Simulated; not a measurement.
# AlN: a point defect seen from the nuclei (Cr on an Al site)

Aim: the field gradients and hyperfine parameters at and around a point defect: Cr on an Al site in AlN, cell charge 0. The cell is a supercell built from an entry of the Crystallography Open Database (COD; perhaps a calculated or model structure). Planned: a single point, then a relaxation, then a check of xc, then PBE+U.

A COD entry behind a cell of this session may itself be a prediction, so a difference from it is no test against experiment.

Method: DFT, PBE, plane-wave PAW, default files, scalar-relativistic, as far as a step names no other.

1 further run of the same task is left out (it didn't finish).

## Step 1: The starting structure

It takes space group Fm-3m (No. 225, cubic). The conventional cell has a = 11.814 Å, b = 11.814 Å, c = 11.814 Å, α = 90.00°, β = 90.00°, γ = 90.00°. Cr (site symmetry m-3m) is surrounded by 6 N at 1.97 Å. Al (site symmetry mm2) is surrounded by 6 N at 1.97 Å. Around Al (site symmetry 3m) lie 6 N at 1.97 Å. Around Al (site symmetry 4mm) lie 6 N at 1.97 Å. N (site symmetry 3m) has 6 Al at 1.97 Å as nearest neighbours. N (site symmetry 4mm) has 5 Al at 1.97 Å and 1 Cr at 1.97 Å as nearest neighbours. N (site symmetry mm2) has 6 Al at 1.97 Å as nearest neighbours. Around N (site symmetry m-3m) lie 6 Al at 1.97 Å.

As a file:

```
CELL_PARAMETERS angstrom
0.00000 5.90700 5.90700
5.90700 0.00000 5.90700
5.90700 5.90700 0.00000
ATOMIC_POSITIONS crystal
Cr 0.00000 0.00000 0.00000
Al 0.00000 0.00000 0.33333
Al 0.00000 0.00000 0.66667
Al 0.00000 0.33333 0.00000
Al 0.00000 0.33333 0.33333
Al 0.00000 0.33333 0.66667
Al 0.00000 0.66667 0.00000
Al 0.00000 0.66667 0.33333
Al 0.00000 0.66667 0.66667
Al 0.33333 0.00000 0.00000
Al 0.33333 0.00000 0.33333
Al 0.33333 0.00000 0.66667
Al 0.33333 0.33333 0.00000
Al 0.33333 0.33333 0.33333
Al 0.33333 0.33333 0.66667
Al 0.33333 0.66667 0.00000
Al 0.33333 0.66667 0.33333
Al 0.33333 0.66667 0.66667
Al 0.66667 0.00000 0.00000
Al 0.66667 0.00000 0.33333
Al 0.66667 0.00000 0.66667
Al 0.66667 0.33333 0.00000
Al 0.66667 0.33333 0.33333
Al 0.66667 0.33333 0.66667
Al 0.66667 0.66667 0.00000
Al 0.66667 0.66667 0.33333
Al 0.66667 0.66667 0.66667
N 0.16667 0.16667 0.16667
N 0.16667 0.16667 0.50000
N 0.16667 0.16667 0.83333
N 0.16667 0.50000 0.16667
N 0.16667 0.50000 0.50000
N 0.16667 0.50000 0.83333
N 0.16667 0.83333 0.16667
N 0.16667 0.83333 0.50000
N 0.16667 0.83333 0.83333
N 0.50000 0.16667 0.16667
N 0.50000 0.16667 0.50000
N 0.50000 0.16667 0.83333
N 0.50000 0.50000 0.16667
N 0.50000 0.50000 0.50000
N 0.50000 0.50000 0.83333
N 0.50000 0.83333 0.16667
N 0.50000 0.83333 0.50000
N 0.50000 0.83333 0.83333
N 0.83333 0.16667 0.16667
N 0.83333 0.16667 0.50000
N 0.83333 0.16667 0.83333
N 0.83333 0.50000 0.16667
N 0.83333 0.50000 0.50000
N 0.83333 0.50000 0.83333
N 0.83333 0.83333 0.16667
N 0.83333 0.83333 0.50000
N 0.83333 0.83333 0.83333
```

Atom 1 of the input is the impurity.

## Step 2: First run, atoms as given

The input, input.yaml:

```yaml
crystal:
  lattice:
    - [0.0, 5.907, 5.907]
    - [5.907, 0.0, 5.907]
    - [5.907, 5.907, 0.0]
  atoms:
    - { symbol: Cr, position: [0.0, 0.0, 0.0], spin: 3.0 }
    - { symbol: Al, position: [0.0, 0.0, 0.3333333333] }
    - { symbol: Al, position: [0.0, 0.0, 0.6666666667] }
    - { symbol: Al, position: [0.0, 0.3333333333, 0.0] }
    - { symbol: Al, position: [0.0, 0.3333333333, 0.3333333333] }
    - { symbol: Al, position: [0.0, 0.3333333333, 0.6666666667] }
    - { symbol: Al, position: [0.0, 0.6666666667, 0.0] }
    - { symbol: Al, position: [0.0, 0.6666666667, 0.3333333333] }
    - { symbol: Al, position: [0.0, 0.6666666667, 0.6666666667] }
    - { symbol: Al, position: [0.3333333333, 0.0, 0.0] }
    - { symbol: Al, position: [0.3333333333, 0.0, 0.3333333333] }
    - { symbol: Al, position: [0.3333333333, 0.0, 0.6666666667] }
    - { symbol: Al, position: [0.3333333333, 0.3333333333, 0.0] }
    - { symbol: Al, position: [0.3333333333, 0.3333333333, 0.3333333333] }
    - { symbol: Al, position: [0.3333333333, 0.3333333333, 0.6666666667] }
    - { symbol: Al, position: [0.3333333333, 0.6666666667, 0.0] }
    - { symbol: Al, position: [0.3333333333, 0.6666666667, 0.3333333333] }
    - { symbol: Al, position: [0.3333333333, 0.6666666667, 0.6666666667] }
    - { symbol: Al, position: [0.6666666667, 0.0, 0.0] }
    - { symbol: Al, position: [0.6666666667, 0.0, 0.3333333333] }
    - { symbol: Al, position: [0.6666666667, 0.0, 0.6666666667] }
    - { symbol: Al, position: [0.6666666667, 0.3333333333, 0.0] }
    - { symbol: Al, position: [0.6666666667, 0.3333333333, 0.3333333333] }
    - { symbol: Al, position: [0.6666666667, 0.3333333333, 0.6666666667] }
    - { symbol: Al, position: [0.6666666667, 0.6666666667, 0.0] }
    - { symbol: Al, position: [0.6666666667, 0.6666666667, 0.3333333333] }
    - { symbol: Al, position: [0.6666666667, 0.6666666667, 0.6666666667] }
    - { symbol: "N", position: [0.1666666667, 0.1666666667, 0.1666666667] }
    - { symbol: "N", position: [0.1666666667, 0.1666666667, 0.5] }
    - { symbol: "N", position: [0.1666666667, 0.1666666667, 0.8333333333] }
    - { symbol: "N", position: [0.1666666667, 0.5, 0.1666666667] }
    - { symbol: "N", position: [0.1666666667, 0.5, 0.5] }
    - { symbol: "N", position: [0.1666666667, 0.5, 0.8333333333] }
    - { symbol: "N", position: [0.1666666667, 0.8333333333, 0.1666666667] }
    - { symbol: "N", position: [0.1666666667, 0.8333333333, 0.5] }
    - { symbol: "N", position: [0.1666666667, 0.8333333333, 0.8333333333] }
    - { symbol: "N", position: [0.5, 0.1666666667, 0.1666666667] }
    - { symbol: "N", position: [0.5, 0.1666666667, 0.5] }
    - { symbol: "N", position: [0.5, 0.1666666667, 0.8333333333] }
    - { symbol: "N", position: [0.5, 0.5, 0.1666666667] }
    - { symbol: "N", position: [0.5, 0.5, 0.5] }
    - { symbol: "N", position: [0.5, 0.5, 0.8333333333] }
    - { symbol: "N", position: [0.5, 0.8333333333, 0.1666666667] }
    - { symbol: "N", position: [0.5, 0.8333333333, 0.5] }
    - { symbol: "N", position: [0.5, 0.8333333333, 0.8333333333] }
    - { symbol: "N", position: [0.8333333333, 0.1666666667, 0.1666666667] }
    - { symbol: "N", position: [0.8333333333, 0.1666666667, 0.5] }
    - { symbol: "N", position: [0.8333333333, 0.1666666667, 0.8333333333] }
    - { symbol: "N", position: [0.8333333333, 0.5, 0.1666666667] }
    - { symbol: "N", position: [0.8333333333, 0.5, 0.5] }
    - { symbol: "N", position: [0.8333333333, 0.5, 0.8333333333] }
    - { symbol: "N", position: [0.8333333333, 0.8333333333, 0.1666666667] }
    - { symbol: "N", position: [0.8333333333, 0.8333333333, 0.5] }
    - { symbol: "N", position: [0.8333333333, 0.8333333333, 0.8333333333] }
magnetization:
  spin_polarized: true
kpoints:
  mp_grid: { grid: [3, 3, 3] }
scf:
  occupations: { method: fermi_dirac, width: 0.01 }
hamiltonian:
  xc: pbe
  pseudopotentials: { kind: paw }
output:
  forces: true
  stress: true
  populations: true
  efg:
    quadrupole_moments_barn: { Cr: -0.15, Al: 0.1466, "N": 0.02044 }
    contact_densities: true
```

Command:

```bash
$ dft run input.yaml --threads 1 --pin off --max-ram 3072MiB --backend cpu --events-out ev --progress --plain --runs-dir out
```

Log:

```text
Warning: RAYON_NUM_THREADS=1 ignored (pool sized by the plan → 1); use --threads N
Engine: dft, aarch64-unknown-linux-gnu
Pseudopotentials: kind: paw
Pseudopotential: Cr, paw, valence charge 14, recommended cutoff 420 eV (normal), Cr.paw
Pseudopotential: Al, paw, valence charge 3, recommended cutoff 420 eV (normal), Al.paw
Pseudopotential: N, paw, valence charge 5, recommended cutoff 420 eV (normal), N.paw
Functional definition: PBE
  parameter kappa = 0.804
  parameter beta = 0.06672455060314922
  exchange = pbe_x(kappa = kappa, mu = beta*pi^2/3)
  correlation = pbe_c(beta = beta)
Crystal: 54 atoms, lattice volume = 412.222 Å³
Basis set: ecut = 420 eV, 7991 PW (Γ), exchange–correlation on 120×120×120 points (8 copies of the dense FFT grid, shifted against one another)
Bands: 169, of which v1, the nominal top of the filled ones, is band 114 counted from 1 (113 counted from 0)
Symmetry: 48 space group operations
Space group: Fm-3m (ITA 225), of the structure as read, at distance tolerance 7.4e-5 Å
Magnetic group: BNS 225.116 (UNI 1618), of the structure as read, at distance tolerance 7.4e-5 Å
k-points: 4 of 27
Non-local potential: Cr, projectors of the file, l = 0: 3, l = 1: 2, l = 2: 3, l = 3: 1
Non-local potential: Al, projectors of the file, l = 0: 2, l = 1: 2, l = 2: 1
Non-local potential: N, projectors of the file, l = 0: 2, l = 1: 2, l = 2: 1
PAW form: soft (Blöchl's): semilocal exchange-correlation on the pseudo side does not see the compensation charge
PAW one-centre angular grid: Cr, 590 points (default); XC on 64 Gauss nodes
PAW one-centre angular grid: Al, 110 points (default); XC on 64 Gauss nodes
PAW one-centre angular grid: N, 110 points (default); XC on 64 Gauss nodes
Initial density: superposition of atomic densities (chi_scale 0.1, normalization cell, long waves kept (reshape's long-wave potential 0.22 eV rms))
Starting moments: Σ|m| = 3 μB on 1 of 54 sites
Initial wavefunctions: pseudopotential atomic-orbital guess
Functional: x = pbe(κ = 0.804, μ = 0.2195149727645171), c = pbe(β = 0.06672455060314922)
SCF iter   1: F=—  HF=-27810.757244 eV  |F-HF|=—  |Δ(HF+E_count)|=         —  Δρ=7.31e-2 (↑7.31e-2 ↓7.21e-2)  dr2=9.24e1  dr2_m=2.84e-1  M=3.000 μB ∫|m|=3.157 μB  β_m=0.30  ethr=3.10e-3  ⟨swp⟩=11.5  Hψ=8557  notcnv=0  defer=91
Mixer restart at iter 1: flushing history
preconditioner: auto → Resta (q_TF=auto, 2.470 Å⁻¹)  ε∞=3.9  [insulator: Δε(μ)=1.998 eV  Ē_g=16.025 eV  σ=0.010 eV  W_gap=1.00  n_scr=112 (ndim 8)  ℏωp=27.1 eV  f_vac=0.000  D(μ)=0.00/eV (n_scr^D=0)  ε∞_Penn≈3.9]
spin=Collinear: Resta preconditioning applied to the charge; magnetization (m = ρ↑ − ρ↓) channel mixes plain (no charge-response kernel on spin).
SCF iter   2: F=—  HF=-27788.868292 eV  |F-HF|=—  |Δ(HF+E_count)|=    2.19e1  Δρ=3.82e-2 (↑3.82e-2 ↓3.73e-2)  dr2=2.56e1  dr2_m=1.40e-1  M=3.000 μB ∫|m|=3.175 μB  β_m=0.46  ethr=3.10e-3  ⟨swp⟩=2.5  Hψ=2452  notcnv=0  defer=401
[... 6 lines left out ...]
SCF iter   9: F=—  HF=-27780.129108 eV  |F-HF|=—  |Δ(HF+E_count)|=   4.82e-6  Δρ=9.96e-6 (↑8.92e-6 ↓9.96e-6)  dr2=1.61e-6  dr2_m=6.34e-9  M=3.000 μB ∫|m|=3.210 μB  β_m=0.91  ethr=8.99e-9  ⟨swp⟩=2.0  Hψ=2260  notcnv=0  defer=395
SCF iter  10: F=—  HF=-27780.129107 eV  |F-HF|=—  |Δ(HF+E_count)|=   3.51e-7  Δρ=3.36e-6 (↑3.36e-6 ↓1.93e-6)  dr2=9.53e-8  dr2_m=2.93e-9  M=3.000 μB ∫|m|=3.210 μB  β_m=0.95  ethr=7.11e-10  ⟨swp⟩=2.5  Hψ=2264  notcnv=0  defer=395
SCF iter  11: F=-27780.129107 eV  HF=-27780.129107 eV  |F-HF|=5.39e-8  |Δ(HF+E_count)|=   6.79e-8  Δρ=1.88e-6 (↑1.88e-6 ↓1.60e-6)  dr2=5.80e-8  dr2_m=1.77e-10  M=3.000 μB ∫|m|=3.210 μB  ethr=4.20e-11  ⟨swp⟩=22.9  Hψ=12155  notcnv=0
SCF 1 converged in 11 iterations: F = -27780.129107 eV  dr2 = 5.80e-8
SCF converged after 11 iterations
Magnetization: 3.0000 μB (115.0000 up, 112.0000 down)
Absolute magnetization: 3.2153 μB (∫|ρ↑−ρ↓|, with the PAW one-centre terms)
Spin contamination: 0.0158 ħ² per cell (⟨S²⟩ above its minimum at these occupations)
[... 93 lines left out ...]
  atom  36  N  V_zz =    +0.659307   η = 0.0000   by run symmetry: allowed   C_q = +0.3259 MHz
            electrostatic potential = -521.985987 V   contact ρ = 1412.321870 e/Å³   contact ρ_s (e/Å³): all electrons -0.080167, valence -0.059606
  atom  37  N  V_zz =    -0.018530   η = 0.0000   by run symmetry: allowed   C_q = -0.0092 MHz
            electrostatic potential = -522.085594 V   contact ρ = 1412.110172 e/Å³   contact ρ_s (e/Å³): all electrons +0.010672, valence +0.011737
  atom  38  N  V_zz =    +0.064396   η = 0.0524   by run symmetry: allowed   C_q = +0.0318 MHz
            electrostatic potential = -522.074300 V   contact ρ = 1412.112319 e/Å³   contact ρ_s (e/Å³): all electrons +0.012091, valence +0.014617
  atom  39  N  V_zz =    +0.064396   η = 0.0524   by run symmetry: allowed   C_q = +0.0318 MHz
            electrostatic potential = -522.074300 V   contact ρ = 1412.112319 e/Å³   contact ρ_s (e/Å³): all electrons +0.012091, valence +0.014617
  atom  40  N  V_zz =    +0.064396   η = 0.0524   by run symmetry: allowed   C_q = +0.0318 MHz
            electrostatic potential = -522.074300 V   contact ρ = 1412.112319 e/Å³   contact ρ_s (e/Å³): all electrons +0.012091, valence +0.014617
  atom  41  N  V_zz =    +0.000000   η = 0.0000   by run symmetry: forbidden   C_q = +0.0000 MHz
            electrostatic potential = -522.079515 V   contact ρ = 1412.096461 e/Å³   contact ρ_s (e/Å³): all electrons -0.001414, valence -0.001448
  atom  42  N  V_zz =    +0.064396   η = 0.0524   by run symmetry: allowed   C_q = +0.0318 MHz
            electrostatic potential = -522.074300 V   contact ρ = 1412.112319 e/Å³   contact ρ_s (e/Å³): all electrons +0.012091, valence +0.014617
  atom  43  N  V_zz =    +0.064396   η = 0.0524   by run symmetry: allowed   C_q = +0.0318 MHz
            electrostatic potential = -522.074300 V   contact ρ = 1412.112319 e/Å³   contact ρ_s (e/Å³): all electrons +0.012091, valence +0.014617
  atom  44  N  V_zz =    +0.064396   η = 0.0524   by run symmetry: allowed   C_q = +0.0318 MHz
            electrostatic potential = -522.074300 V   contact ρ = 1412.112319 e/Å³   contact ρ_s (e/Å³): all electrons +0.012091, valence +0.014617
  atom  45  N  V_zz =    -0.018530   η = 0.0000   by run symmetry: allowed   C_q = -0.0092 MHz
            electrostatic potential = -522.085594 V   contact ρ = 1412.110172 e/Å³   contact ρ_s (e/Å³): all electrons +0.010672, valence +0.011737
  atom  46  N  V_zz =    +0.659307   η = 0.0000   by run symmetry: allowed   C_q = +0.3259 MHz
            electrostatic potential = -521.985987 V   contact ρ = 1412.321870 e/Å³   contact ρ_s (e/Å³): all electrons -0.080167, valence -0.059606
  atom  47  N  V_zz =    +0.064396   η = 0.0524   by run symmetry: allowed   C_q = +0.0318 MHz
            electrostatic potential = -522.074300 V   contact ρ = 1412.112319 e/Å³   contact ρ_s (e/Å³): all electrons +0.012091, valence +0.014617
  atom  48  N  V_zz =    +0.659307   η = 0.0000   by run symmetry: allowed   C_q = +0.3259 MHz
            electrostatic potential = -521.985987 V   contact ρ = 1412.321870 e/Å³   contact ρ_s (e/Å³): all electrons -0.080167, valence -0.059606
  atom  49  N  V_zz =    +0.064396   η = 0.0524   by run symmetry: allowed   C_q = +0.0318 MHz
            electrostatic potential = -522.074300 V   contact ρ = 1412.112319 e/Å³   contact ρ_s (e/Å³): all electrons +0.012091, valence +0.014617
  atom  50  N  V_zz =    +0.064396   η = 0.0524   by run symmetry: allowed   C_q = +0.0318 MHz
            electrostatic potential = -522.074300 V   contact ρ = 1412.112319 e/Å³   contact ρ_s (e/Å³): all electrons +0.012091, valence +0.014617
  atom  51  N  V_zz =    -0.018530   η = 0.0000   by run symmetry: allowed   C_q = -0.0092 MHz
            electrostatic potential = -522.085594 V   contact ρ = 1412.110172 e/Å³   contact ρ_s (e/Å³): all electrons +0.010672, valence +0.011737
  atom  52  N  V_zz =    +0.659307   η = 0.0000   by run symmetry: allowed   C_q = +0.3259 MHz
            electrostatic potential = -521.985987 V   contact ρ = 1412.321870 e/Å³   contact ρ_s (e/Å³): all electrons -0.080167, valence -0.059606
  atom  53  N  V_zz =    -0.018530   η = 0.0000   by run symmetry: allowed   C_q = -0.0092 MHz
            electrostatic potential = -522.085594 V   contact ρ = 1412.110172 e/Å³   contact ρ_s (e/Å³): all electrons +0.010672, valence +0.011737
  atom  54  N  V_zz =    -0.018530   η = 0.0000   by run symmetry: allowed   C_q = -0.0092 MHz
            electrostatic potential = -522.085594 V   contact ρ = 1412.110172 e/Å³   contact ρ_s (e/Å³): all electrons +0.010672, valence +0.011737
--- Band table (eV; the first three rows and the last of 8) ---
[... 4 lines left out ...]
--- Löwdin populations: 54 sites ---
  site symbol       q [e]    m [muB]
[... 54 lines left out ...]
  spilling = 0.009688 (of n_electrons = 227.000000)
```

Run time: 4.1 min. Hardware: 1 thread of Arm Neoverse N1, shared host; peak memory 1.3 GiB.

State: gap on the mesh 2.02 eV, largest force 1.002 eV/Å, pressure 31.8 GPa, net moment 3.00 μB.

The printed gradients, by site:

```csv
site,atoms,distance from the defect (Å),V_zz (10²¹ V/m²),η,C_Q (MHz),m (μB),A_iso (MHz)
Cr,1,0.00,0.00,–,0 (⁵³Cr),2.18,27.3 (⁵³Cr)
N30,"30, 34, 36, 46, …",1.97,0.66,0.00,0.326 (¹⁴N),0.02,-1.3 (¹⁴N)
Al2,"2, 3, 4, 6, …",2.78,0.049,0.69,0.174 (²⁷Al),0.00,7.7 (²⁷Al)
N28,"28, 29, 31, 37, …",3.41,-0.019,0.00,-0.009 (¹⁴N),0.00,0.2 (¹⁴N)
Al15,"15, 17, 18, 23, …",3.94,0.061,0.00,0.217 (²⁷Al),0.00,-1.2 (²⁷Al)
N32,"32, 33, 35, 38, …",4.40,0.064,0.05,0.032 (¹⁴N),0.00,0.2 (¹⁴N)
Al5,"5, 9, 11, 13, …",4.82,0.007,0.00,0.026 (²⁷Al),0.00,0.5 (²⁷Al)
N41,41,5.91,0.00,–,0 (¹⁴N),0.00,0.0 (¹⁴N)
```

C_Q = eQV_zz/h, which is 24.18 MHz for Q = 1 b and V_zz = 10²¹ V/m²; η = (V_xx − V_yy)/V_zz. Nuclear quadrupole moments: year-2017 set (Pyykkö).

A_iso = (2μ₀/3) g_e μB g_N μN ρ_s(0)/(2S h), from the all-electron spin density at the nucleus.

Direction of the V_zz axis (Cartesian unit vector):

```
site  atom     x      y     z
 Al2     2  0.71   0.71  0.00
Al15    15  0.00   0.00  1.00
 N30    30  0.00   0.00  1.00
 N32    32  0.00  -0.71  0.71
```

[end of part 1 of 4]
